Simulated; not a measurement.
# KLuS2: LAPW beside PAW, part 2 of 2

Does the method matter for KLuS2? The same cell, functional and mesh are run with all-electron LAPW, PAW on the default files and all-electron PAW on datasets made for the crystal.

DFT PBE; a database cell (COD). «Crystal datasets» are all-electron PAW datasets made for this crystal.

## Step 4: All-electron PAW on datasets made for the crystal

File input.yaml:

```yaml
crystal:
  lattice:
    - [1.9745012299, 1.1399788166, 7.29033]
    - [-1.9745012299, 1.1399788166, 7.29033]
    - [0.0, -2.2799576331, 7.29033]
  atoms:
    - { symbol: K, position: [0.0, 0.0, 0.0] }
    - { symbol: Lu, position: [0.5, 0.5, 0.5] }
    - { symbol: S, position: [0.23369, 0.23369, 0.23369] }
    - { symbol: S, position: [0.76631, 0.76631, 0.76631] }
kpoints:
  mp_grid: { grid: [7, 7, 7] }
  band_path:
    path:
      - [0.0, 0.0, 0.0]
      - [0.5, 0.5, 0.5]
      - [0.8170325705, 0.1829674295, 0.5]
      - [0.5, -0.1829674295, 0.1829674295]
      - [0.5, 0.0, 0.0]
      - [0.0, 0.0, 0.0]
      - [0.3414837148, -0.3414837148, 0.0]
      - [0.6585162853, 0.0, 0.3414837148]
      - [0.5, 0.0, 0.5]
    npoints: 8
scf:
  occupations: { method: fermi_dirac, width: 0.01 }
hamiltonian:
  xc: pbe
  pseudopotentials: { kind: all_electron, datasets: crystal }
output:
  forces: true
  stress: true
  eigenvalues: true
  efg: { contact_densities: true }
```

Output:

```text
basis.fft_grid_basis auto: the FFT boxes are laid along the combinations [[1, 0, -1], [0, 1, -1], [0, 0, 1]] of the cell's own vectors, 3.949, 3.949 and 7.639 Å long. The dense box has 24×24×48 points. Along the cell's own vectors, as sized, it would have 48×48×48, 4.00 times as many. Of the 12 symmetry operations that the crystal satisfies within crystal.symmetry.tolerance (time reversal apart; of a slab, those that keep its plane) the dense box along the cell's own vectors carries 12, and the one as laid loses 8 of those. basis.fft_grid_basis: typed keeps the cell's own vectors: state it where this run's energies or levels are differenced outside the engine with another run's, or held beside a run that keeps those vectors.
hamiltonian.pseudopotentials.datasets: crystal makes datasets for this crystal and solves the spheres of its atoms anew in each pass: cutoff 340.0 eV, the density's 1360.0 eV; for an error of 0.50 meV an atom under PBE, 2.0 meV for the cell; an energy difference from a run of another recipe may be off by several times the error for the cell, under r2SCAN by more, where some 0.1 meV an atom stays at smaller errors; S in spheres of 1.334 Å, 6 of its electrons in bands; K in spheres of 1.376 Å, 9 of its electrons in bands; Lu in spheres of 1.376 Å, 25 of its electrons in bands
Lu: output.efg is read without spin–orbit coupling, which moves field gradients at and beside such atoms by some per cent and up to a factor of two; PAW files take it under magnetization.noncollinear and magnetization.spin_orbit
Engine: dft
Pseudopotentials: kind: all_electron
Pseudopotential: K, paw, valence charge 9, recommended cutoff 340 eV (normal), Koelling and Harmon's equation, gaussian nucleus
Pseudopotential: Lu, paw, valence charge 25, recommended cutoff 340 eV (normal), Koelling and Harmon's equation, gaussian nucleus
Pseudopotential: S, paw, valence charge 6, recommended cutoff 340 eV (normal), Koelling and Harmon's equation, gaussian nucleus
Functional definition: PBE
  parameter kappa = 0.804
  parameter beta = 0.06672455060314922
  exchange = pbe_x(kappa = kappa, mu = beta*pi^2/3)
  correlation = pbe_c(beta = beta)
Crystal: 4 atoms, lattice volume = 98.458 Å³
Basis set: ecut = 340 eV, 1389 PW (Γ), FFT grids on a1−a3, a2−a3, a3, exchange–correlation on 48×48×96 points (8 copies of the dense FFT grid, shifted against one another)
Bands: 28, of which v1, the nominal top of the filled ones, is band 23 counted from 1 (22 counted from 0)
Symmetry: 12 space group operations
Space group: R-3m (ITA 166), of the structure as read, at distance tolerance 4.6e-5 Å
k-points: 44 of 343
Non-local potential: K, projectors of the file, l = 0: 2, l = 1: 2, l = 2: 2
Non-local potential: Lu, projectors of the file, l = 0: 2, l = 1: 2, l = 2: 1, l = 3: 2
Non-local potential: S, projectors of the file, l = 0: 1, l = 1: 1, l = 2: 2
PAW form: soft (Blöchl's): semilocal exchange-correlation on the pseudo side does not see the compensation charge
PAW one-centre angular grid: K, 110 points (default); XC on its mesh's 1971 points in the sphere
PAW one-centre angular grid: Lu, 590 points (default); XC on its mesh's 1827 points in the sphere
PAW one-centre angular grid: S, 110 points (default); XC on its mesh's 1979 points in the sphere
Initial density: superposition of atomic densities (neutral atoms: chi_scale 0, normalization atom)
Initial wavefunctions: pseudopotential atomic-orbital guess
Functional: x = pbe(κ = 0.804, μ = 0.2195149727645171), c = pbe(β = 0.06672455060314922)
iter 1 solved again at ethr=8.30e-3 eV; its pass at ethr=1.00e-1 eV (dr2=3.82e0 eV) is discarded
SCF iter   1: F=—  HF=-434361.473664 eV  |F-HF|=—  |Δ(HF+E_count)|=         —  Δρ=4.19e-2  dr2=3.71e0  ethr=8.30e-3  ⟨swp⟩=4.0  Hψ=5930  notcnv=0
preconditioner: auto → Resta (q_TF=auto, 2.403 Å⁻¹)  ε∞=4.6  [insulator: Δε(μ)=3.334 eV  Ē_g=12.825 eV  σ=0.010 eV  W_gap=1.00  n_scr=28 (ndim 8)  ℏωp=24.3 eV  f_vac=0.000  D(μ)=0.00/eV (n_scr^D=0)  ε∞_Penn≈4.6]
SCF iter   2: F=—  HF=-434360.584665 eV  |F-HF|=—  |Δ(HF+E_count)|=   8.89e-1  Δρ=1.93e-2  dr2=7.06e-1  ethr=8.07e-3  ⟨swp⟩=3.7  Hψ=2986  notcnv=0  defer=8
iter 3 solved again at ethr=1.39e-4 eV; its pass at ethr=1.54e-3 eV (dr2=6.39e-2 eV) is discarded
SCF iter   3: F=—  HF=-434360.444456 eV  |F-HF|=—  |Δ(HF+E_count)|=   1.40e-1  Δρ=7.44e-3  dr2=6.34e-2  ethr=1.39e-4  ⟨swp⟩=2.8  Hψ=5967  notcnv=0  defer=6
SCF iter   4: F=—  HF=-434360.449021 eV  |F-HF|=—  |Δ(HF+E_count)|=   4.56e-3  Δρ=4.76e-3  dr2=2.41e-2  ethr=1.38e-4  ⟨swp⟩=4.4  Hψ=3341  notcnv=0  defer=9
SCF iter   5: F=—  HF=-434360.447173 eV  |F-HF|=—  |Δ(HF+E_count)|=   1.85e-3  Δρ=1.13e-3  dr2=1.81e-3  ethr=5.23e-5  ⟨swp⟩=4.5  Hψ=3379  notcnv=0  defer=7
SCF iter   6: F=—  HF=-434360.450426 eV  |F-HF|=—  |Δ(HF+E_count)|=   3.25e-3  Δρ=3.17e-4  dr2=1.53e-4  ethr=3.93e-6  ⟨swp⟩=4.2  Hψ=3407  notcnv=0  defer=11
SCF iter   7: F=—  HF=-434360.450640 eV  |F-HF|=—  |Δ(HF+E_count)|=   2.14e-4  Δρ=2.19e-4  dr2=5.15e-5  ethr=3.33e-7  ⟨swp⟩=3.2  Hψ=3510  notcnv=0  defer=5
SCF iter   8: F=—  HF=-434360.450678 eV  |F-HF|=—  |Δ(HF+E_count)|=   3.83e-5  Δρ=4.53e-5  dr2=3.81e-6  ethr=1.12e-7  ⟨swp⟩=3.2  Hψ=3185  notcnv=0  defer=5
SCF iter   9: F=—  HF=-434360.450459 eV  |F-HF|=—  |Δ(HF+E_count)|=   2.19e-4  Δρ=1.20e-5  dr2=2.93e-7  ethr=8.29e-9  ⟨swp⟩=3.0  Hψ=2980  notcnv=0  defer=2
SCF iter  10: F=-434360.450460 eV  HF=-434360.450460 eV  |F-HF|=6.40e-9  |Δ(HF+E_count)|=   4.87e-7  Δρ=2.43e-6  dr2=1.26e-8  ethr=6.37e-10  ⟨swp⟩=3.1  Hψ=2734  notcnv=0  defer=1
SCF 1 converged in 10 iterations: F = -434360.450461 eV  dr2 = 1.26e-8
  Residual-converged pass: ⟨swp⟩=4.0  Hψ=3057  notcnv=0  max |occ|·‖R‖ = 6.6e-6 eV (tolerance 6.7e-6 eV)  dr2=1.24e-8  dr2_onsite=3.70e-9  max |Δocc| = 0.0e0
NSCF: frozen V_eff on 65 k-points
SCF converged after 10 iterations
Free energy (F): -434360.450461 eV
Harris-Foulkes:  -434360.450461 eV  (|F-HF|=6.40e-9)
Internal energy: -434360.450461 eV  (E = F + TS)
E sigma→0 (E₀):  -434360.450461 eV
Past the cutoff: the bands carry plane waves up to 1.75 times it, of which those up to 1.5 times it add -0.000324 eV an atom, each by itself; the spheres take 0.000140 eV an atom off the energy for waves past 1.75 times it
By the cutoff:   a pressure is off by up to 0.005 GPa (1.2 times the spheres' own share and the shells' term, over an atom's volume, and 0.004 GPa: a bound that held against runs at twice the plane waves)
Past the cutoffs: a stress includes 0.0014 GPa for waves and charges beyond them, in addition to the slope of what the spheres take
In the spheres:  the bands' charges fall short by 8.5e-7 e at most (sound up to 1e-3)
Fermi energy:    9.074615 eV
--- Per-component energies (eV) ---
  The terms above E_closure are by the made datasets' own strengths, without shells solved beside the bands.
--- Forces (eV/Å), atoms counted from 1 ---
  atom   1  K      0.00000000     0.00000000    -0.00000000
  atom   2  Lu     0.00000000    -0.00000000     0.00000000
  atom   3  S     -0.00000000    -0.00000000    -0.04569236
  atom   4  S      0.00000000     0.00000000     0.04569236
  max |Σ_I F_I| component: 1.16e-18 eV/Å
--- Stress (GPa, compression-positive) ---
        0.881981       0.000000      -0.000000
        0.000000       0.881981      -0.000000
       -0.000000      -0.000000       0.856621
  P = ⅓ Tr σ = 0.8735 GPa (8.735 kbar)
--- PAW observables at the nuclei: V_zz in 10²¹ V/m², potentials from the cell's mean, atoms counted from 1 ---
  atom   1  K  V_zz =    -2.062510   η = 0.0000   by run symmetry: allowed
            electrostatic potential = -2067.248591 V   contact ρ = 34808.007286 e/Å³
  atom   2  Lu V_zz =    +3.814051   η = 0.0000   by run symmetry: allowed
            electrostatic potential = -13863.296213 V   contact ρ = 6961815.772166 e/Å³
  atom   3  S  V_zz =    -0.247424   η = 0.0000   by run symmetry: allowed
            electrostatic potential = -1634.498715 V   contact ρ = 19782.720301 e/Å³
  atom   4  S  V_zz =    -0.247424   η = 0.0000   by run symmetry: allowed
            electrostatic potential = -1634.498715 V   contact ρ = 19782.720301 e/Å³
--- Band table (eV; the first three rows and the last of 44) ---
  k-point 0: bands = ["-47.0821", "-21.1600", "-17.8226", "-17.7162", "-17.7162", "-4.8728", "-4.5836", "-4.5836", "-3.8631", "-2.6484", "4.1378", "4.1378", "4.1508", "4.1778", "4.1968", "4.1968", "4.2257", "4.5632", "6.2100", "6.2100", "7.5807", "7.9081", "7.9081", "11.5314", "11.6439"]
  k-point 1: bands = ["-47.0816", "-21.1548", "-17.8175", "-17.7408", "-17.7216", "-4.8361", "-4.6780", "-4.5967", "-3.6713", "-2.7064", "4.1342", "4.1443", "4.1581", "4.1795", "4.1806", "4.1959", "4.2155", "4.7999", "5.9461", "6.2754", "7.0385", "7.6085", "7.6517", "11.3774", "11.8869"]
  k-point 2: bands = ["-47.0803", "-21.1430", "-17.8070", "-17.7945", "-17.7336", "-4.8516", "-4.7355", "-4.6259", "-3.2885", "-2.8128", "4.1344", "4.1565", "4.1567", "4.1807", "4.1880", "4.1944", "4.1988", "5.0893", "5.5880", "6.0162", "6.3901", "7.2277", "7.3371", "10.9292", "12.6816"]
  k-point 43: bands = ["-47.0816", "-21.1548", "-17.8173", "-17.7408", "-17.7216", "-4.9149", "-4.6659", "-4.5967", "-3.3787", "-2.9512", "4.1326", "4.1438", "4.1440", "4.1796", "4.1854", "4.1959", "4.2156", "5.1245", "5.7389", "6.3070", "7.1226", "7.2249", "7.5913", "11.2370", "12.1028"]
```

Wall time 51 s (1 thread, shared host).

In short: pressure 0.87 GPa; gap 2.29 eV, indirect from Γ to F; largest force 0.046 eV/Å; Vzz K1 -2.06 (η = 0.00), Lu2 3.81 (η = 0.00), S3 -0.25 (η = 0.00) (10²¹ V/m²).

```csv
atom,contact density (e/Å³)
K1,34808.01
Lu2,6961816
S3,19782.72
```

## Step 5: Comparison

Highest filled and lowest empty level at the labelled points (eV from each run's valence-band top):

| point | LAPW top | LAPW bottom | PAW top | PAW bottom | crystal datasets top | crystal datasets bottom |
| --- | --- | --- | --- | --- | --- | --- |
| Γ | 0.00 | 3.62 | 0.00 | 3.62 | 0.00 | 3.62 |
| T | -0.11 | 3.77 | -0.11 | 3.77 | -0.11 | 3.77 |
| H2 | -1.35 | 3.84 | -1.35 | 3.84 | -1.35 | 3.84 |
| H0 | -1.35 | 3.84 | -1.35 | 3.84 | -1.35 | 3.84 |
| L | -0.92 | 2.73 | -0.92 | 2.73 | -0.92 | 2.73 |
| Γ | 0.00 | 3.62 | 0.00 | 3.62 | 0.00 | 3.62 |
| S0 | -1.36 | 3.87 | -1.36 | 3.87 | -1.36 | 3.87 |
| S2 | -1.36 | 3.87 | -1.36 | 3.87 | -1.36 | 3.87 |
| F | -0.83 | 2.29 | -0.83 | 2.29 | -0.83 | 2.29 |

```
          method  pressure (GPa)  gap (eV)  largest force (eV/Å)  Vzz K1 (10²¹ V/m²)  Vzz Lu2 (10²¹ V/m²)  Vzz S3 (10²¹ V/m²)  SCF cycles, all passes
            LAPW            0.87      2.29                 0.046                   –                    –                   –                      10
             PAW            0.87      2.29                 0.047               -2.09                 3.66               -0.25                       7
crystal datasets            0.87      2.29                 0.046               -2.06                 3.81               -0.25                      10
```

## Step 6: What came out

This closing draws on all 2 parts.

| quantity | value |
| --- | --- |
| pressure | LAPW 0.87, PAW 0.87, crystal datasets 0.87 GPa |
| gap (LAPW) | 2.29 eV, indirect from Γ to F |
| largest force | LAPW 0.046, PAW 0.047, crystal datasets 0.046 eV/Å |
| Bader charges (PAW) | K1 +0.79, Lu2 +1.92, S3 -1.35 e |

At this geometry the cell is under compression of 0.9 GPa, so it would expand if let go. A gap opens: 2.29 eV, indirect from Γ to F. Spin-orbit coupling is left out, though the cell holds Lu; it can shift such gaps by tenths of an eV. S 3p states make 92 % of the projected weight in the top eV of the valence band. The projection holds only the free atom's occupied shells (K 4s, Lu 6s, Lu 5d, Lu 4f, S 3s, S 3p in this range). The field gradient at Lu2, the largest by crystal datasets, is 3.66 by PAW and 3.81 by crystal datasets (10²¹ V/m²), within 5 %. No spin–orbit coupling: at heavy atoms the gradients can be off by tens of per cent for that reason. In pressure, PAW differs from LAPW by less than 0.01 GPa and less than 0.01 eV in the gap. The forces differ by at most 1 meV/Å in a component, on a largest force of 0.046 eV/Å. The price, with the outputs that each input asks for: 82 s for LAPW against 34 s for PAW, about 2.4 to one.

The gaps are Kohn-Sham values of a semilocal functional, not quasiparticle or optical gaps. Such gaps usually fall short of the measured ones.
